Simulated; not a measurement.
# Al2O3: the cost of one run

Program: an electronic-structure code. Level of theory: DFT LDA, scalar-relativistic, plane waves, PAW. These are calculated values, not measurements.

### Step 1. Starting point

The structure is trigonal, space group R3m (No. 160). The conventional cell has a = 3.002 Å, b = 3.002 Å, c = 17.300 Å, α = 90.00°, β = 90.00°, γ = 120.00°. Al (site symmetry 3m) has 6 O at 1.96 to 1.98 Å as nearest neighbours. Al (site symmetry 3m) has 5 O at 1.73 to 1.96 Å as nearest neighbours. Around O (site symmetry 3m) lie 3 Al at 1.73 Å. O (site symmetry 3m) has 4 Al at 1.92 to 1.98 Å as nearest neighbours. Around O (site symmetry 3m) lie 4 Al at 1.96 Å.

Coordinates:

```xyz
5
Lattice="1.5008 0.8665 5.7667 -1.5008 0.8665 5.7667 0.0000 -1.7330 5.7667" Properties=species:S:1:pos:R:3 pbc="T T T"
Al    0.0000    0.0000   13.9623
Al    0.0000    0.0000    5.3066
O     0.0000    0.0000   16.8128
O     0.0000    0.0000    7.2293
O     0.0000    0.0000    3.3475
```

It goes back to an entry of the Materials Project, which need not be the stable form.

The cell is taken as given, not relaxed at this level.

### Step 2. Zero of energy

Reference values: F = -2699.3403 eV; pressure -3.91 GPa; largest force 0.019 eV/Å; gap on the mesh 4.22 eV. It was computed beforehand with the settings of the runs below.

### Step 3. Next: a strain scan

The cell is strained by ε times the Voigt pattern (1, 0, 0, 0, 0, 0) (xx, yy, zz, yz, xz, xy; engineering shear), with fractional coordinates fixed (clamped ions). The stress on the pattern is the sum of the stress components weighted by it, tension positive.

### Step 4. ε = -0.1500

input.yaml reads:

```yaml
crystal:
  lattice:
    - [1.2757167608, 0.8665122532, 5.76671378]
    - [-1.2757167608, 0.8665122532, 5.76671378]
    - [0.0, -1.7330245065, 5.76671378]
  atoms:
    - { symbol: Al, position: [0.80706128, 0.80706128, 0.80706128] }
    - { symbol: Al, position: [0.30673961, 0.30673961, 0.30673961] }
    - { symbol: O, position: [0.97182741, 0.97182741, 0.97182741] }
    - { symbol: O, position: [0.41787587, 0.41787587, 0.41787587] }
    - { symbol: O, position: [0.19349481, 0.19349481, 0.19349481] }
basis:
  ecutwfc: 420
kpoints:
  mp_grid: { grid: [12, 12, 12] }
hamiltonian:
  xc: lda
scf:
  occupations: { method: gaussian, width: 0.05 }
output:
  forces: true
  stress: true
  eigenvalues: true
```

Command:

```bash
> dft run input.yaml --threads 1 --pin off --max-ram 2560MiB --backend cpu --events-out ev --progress --plain --runs-dir out
```

What time and memory should one allow on 1 thread of Intel Xeon at 2.50GHz (Skylake/Cascade Lake), shared host?

About 49 s, with a peak of 0.59 GiB.
